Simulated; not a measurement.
# SiGePH (triplet): trial inputs and their diagnosis at a displaced geometry (v1)

3 inputs are run for SiGePH (triplet) as typed; the log has to tell whether the result can be used and what must change.

Method: the settings change from run to run; program: unnamed code, Gaussian basis.

25 further runs of the same task are left out: 13 that didn't finish, 12 set aside as unsound or not needed.

## 1. The geometry

The geometry is a PBE0/def2-TZVP stationary point (not a proven minimum) with its atoms shifted at random (size 0.040 Å). No spin-orbit coupling is included. The filled d shell of Ge may be among the frozen orbitals whatever the setting's name suggests; the logs give the count.

4 atoms, charge 0, spin multiplicity 3.

Atoms are counted from 1 here; the program's logs count them from 0.

Bond lengths: Ge1–Si2 2.565 Å, Ge1–P3 2.228 Å, Si2–P3 2.100 Å, Si2–H4 1.465 Å. Angles: Si2–Ge1–P3 51.4°, Ge1–Si2–P3 56.0°, Ge1–Si2–H4 111.3°, P3–Si2–H4 121.2°, Ge1–P3–Si2 72.6°.

## 2. Input 1

Input file in.yaml:

```yaml
crystal:
  periodic: [false, false, false]
  atoms:
    - {symbol: Ge, position_ang: [-0.000595, 0.195928, 0.957913]}
    - {symbol: Si, position_ang: [-0.116022, 0.754837, -1.543197]}
    - {symbol: P, position_ang: [0.072190, -1.193349, -0.782993]}
    - {symbol: H, position_ang: [1.057371, 1.518262, -1.973422]}
basis:
  gaussian: {orbitals: cc-pVDZ}
magnetization: {spin_polarized: false, initial_magnetization: 2}
correlation: {method: afqmc, electrons: outside_noble_gas}
accuracy: high
output: {forces: true}
```

Run with:

```sh
$ dft run in.yaml --threads 1 --pin off --events-out ev --progress --plain --max-ram 2393MiB
```

Output:

```text
Error: YAML parse error: error: line 11 column 23: unknown variant `afqmc`, expected one of mp2, rpa, ccsd, ccsd_t, bccd, bccd_t, ccsdt, ccsdt_q, ccsdt_q_b, ccsdtq, fci, sc_nevpt2, fic_nevpt4_sd, fic_mrcisd_q, fic_mrcisd_q_relaxed
  --> <input>:11:23
   |
 9 |   gaussian: {orbitals: cc-pVDZ}
10 | magnetization: {spin_polarized: false, initial_magnetization: 2}
11 | correlation: {method: afqmc, electrons: outside_noble_gas}
   |                       ^ unknown variant `afqmc`, expected one of mp2, rpa, ccsd, ccsd_t, bccd, bccd_t, ccsdt, ccsdt_q, ccsdt_q_b, ccsdtq, fci, sc_nevpt2, fic_nevpt4_sd, fic_mrcisd_q, fic_mrcisd_q_relaxed
12 | accuracy: high
13 | output: {forces: true}
   |
```

Run time: 0.03 s. Hardware: 1 thread of Arm Neoverse V2, shared host.

What is wrong: The run was refused. The method's name isn't one that the program knows. Fix: name one from the list in the message.

## 3. Input 2

Input file in.yaml:

```yaml
crystal:
  periodic: [false, false, false]
  atoms:
    - {symbol: Ge, position_ang: [-0.000595, 0.195928, 0.957913]}
    - {symbol: Si, position_ang: [-0.116022, 0.754837, -1.543197]}
    - {symbol: P, position_ang: [0.072190, -1.193349, -0.782993]}
    - {symbol: H, position_ang: [1.057371, 1.518262, -1.973422]}
basis:
  gaussian: {orbitals: cc-pVDZ}
magnetization: {spin_polarized: false, initial_magnetization: 2}
correlation: {method: sc_nevpt2, electrons: outside_noble_gas, active_space: {window: {electrons: 8, orbitals: 2}}}
accuracy: high
scf: {lower_state_search: off}
```

Same command.

Output:

```text
Functional definition: HF
  name "HF"
  cite "Fock, Z. Phys. 61, 126 (1930) doi:10.1007/BF01340294"
  parent pbe
  exchange = exact_x
  correlation = 0
these checks for a lower state are left out or cut short: stability, starts, cluster_reference, orbital_swaps, neighbouring_geometries, increment
1447 factors; integrals over basis functions are off by at most 4.4e-9 eV
mean field evaluation 1: about -73620.0309 eV, gradient 1.2e1 eV
mean field evaluation 2: about -73620.0471 eV, gradient 1.2e1 eV
mean field evaluation 4: about -73620.9315 eV, gradient 2.8e0 eV
mean field evaluation 8: about -73621.0235 eV, gradient 2.3e-1 eV
mean field evaluation 16: about -73621.0263 eV, gradient 3.4e-8 eV
mean field -73621.02628026 eV, -2705.5228136756 hartree, gradient 3.4e-8 eV, S^2 2.000000; 0 other end points of the search recorded, 0 dependent functions left out
reference -73621.02628026 eV, -2705.5228136756 hartree; 32, 30 occupied and 36, 38 virtual orbitals, 1447 factors
Error: 8 electrons in 2 orbitals form no window around the highest filled level of the reference
```

It took 2.6 s on 1 thread of Arm Neoverse V2, shared host.

**Diagnosis.** The run stopped with an error. The active window can't be built from these electrons and orbitals. Cure: choose counts that fit the spin, the electrons and the basis.

## 4. Input 3

Input file in.yaml:

```yaml
crystal:
  periodic: [false, false, false]
  atoms:
    - {symbol: Ge, position_ang: [-0.000595, 0.195928, 0.957913]}
    - {symbol: Si, position_ang: [-0.116022, 0.754837, -1.543197]}
    - {symbol: P, position_ang: [0.072190, -1.193349, -0.782993]}
    - {symbol: H, position_ang: [1.057371, 1.518262, -1.973422]}
basis:
  gaussian: {orbitals: def2-TZVPP}
magnetization: {spin_polarized: false, initial_magnetization: 2}
correlation: {method: ccsdtq, electrons: all}
```

Launched as before.

Output:

```text
Functional definition: HF
  name "HF"
  cite "Fock, Z. Phys. 61, 126 (1930) doi:10.1007/BF01340294"
  parent pbe
  exchange = exact_x
  correlation = 0
1774 factors; integrals over basis functions are off by at most 2.3e-7 eV
mean field evaluation 1: about -73621.1282 eV, gradient 1.4e1 eV
mean field evaluation 2: about -73621.1372 eV, gradient 1.4e1 eV
mean field evaluation 4: about -73622.2499 eV, gradient 3.2e0 eV
mean field evaluation 8: about -73622.3659 eV, gradient 3.1e-1 eV
mean field evaluation 16: about -73622.3702 eV, gradient 2.2e-6 eV
mean field evaluation 32: about -73622.3531 eV, gradient 7.2e-1 eV
mean field evaluation 64: about -73618.9730 eV, gradient 1.5e1 eV
mean field evaluation 96: about -73620.8038 eV, gradient 5.0e0 eV
mean field evaluation 128: about -73620.3005 eV, gradient 5.4e-1 eV
mean field -73622.37019533 eV, -2705.5722016435 hartree, gradient 2.2e-6 eV, S^2 2.000000; 3 other end points of the search recorded, 0 dependent functions left out
mean field evaluation 160: about -73622.5655 eV, gradient 2.4e-1 eV
Error: with the amplitudes of the determinants from which it chooses its reference, the run needs 6.35 GiB of memory, and 2.33 GiB are given
refused for memory
```

Run time: 55 s. Hardware: 1 thread of Arm Neoverse V2, shared host; peak memory 0.53 GiB.

Diagnosis: The run was refused for memory. The method is too large for the memory allowed. To mend it, freeze cores, shrink the basis or take a lower level.

## 5. Summary

```csv
input,level,ended,cause,time
1,'afqmc'/cc-pVDZ,refused,the method's name isn't one that the program knows,0.03 s
2,"NEVPT2(8,2)/cc-pVDZ",stopped by an error,the active window can't be built from these electrons and orbitals,2.6 s
3,CCSDTQ on ROHF/def2-TZVPP,out of memory,the method is too large for the memory allowed,55 s
```

1 refused, 1 stopped by an error, 1 out of memory.
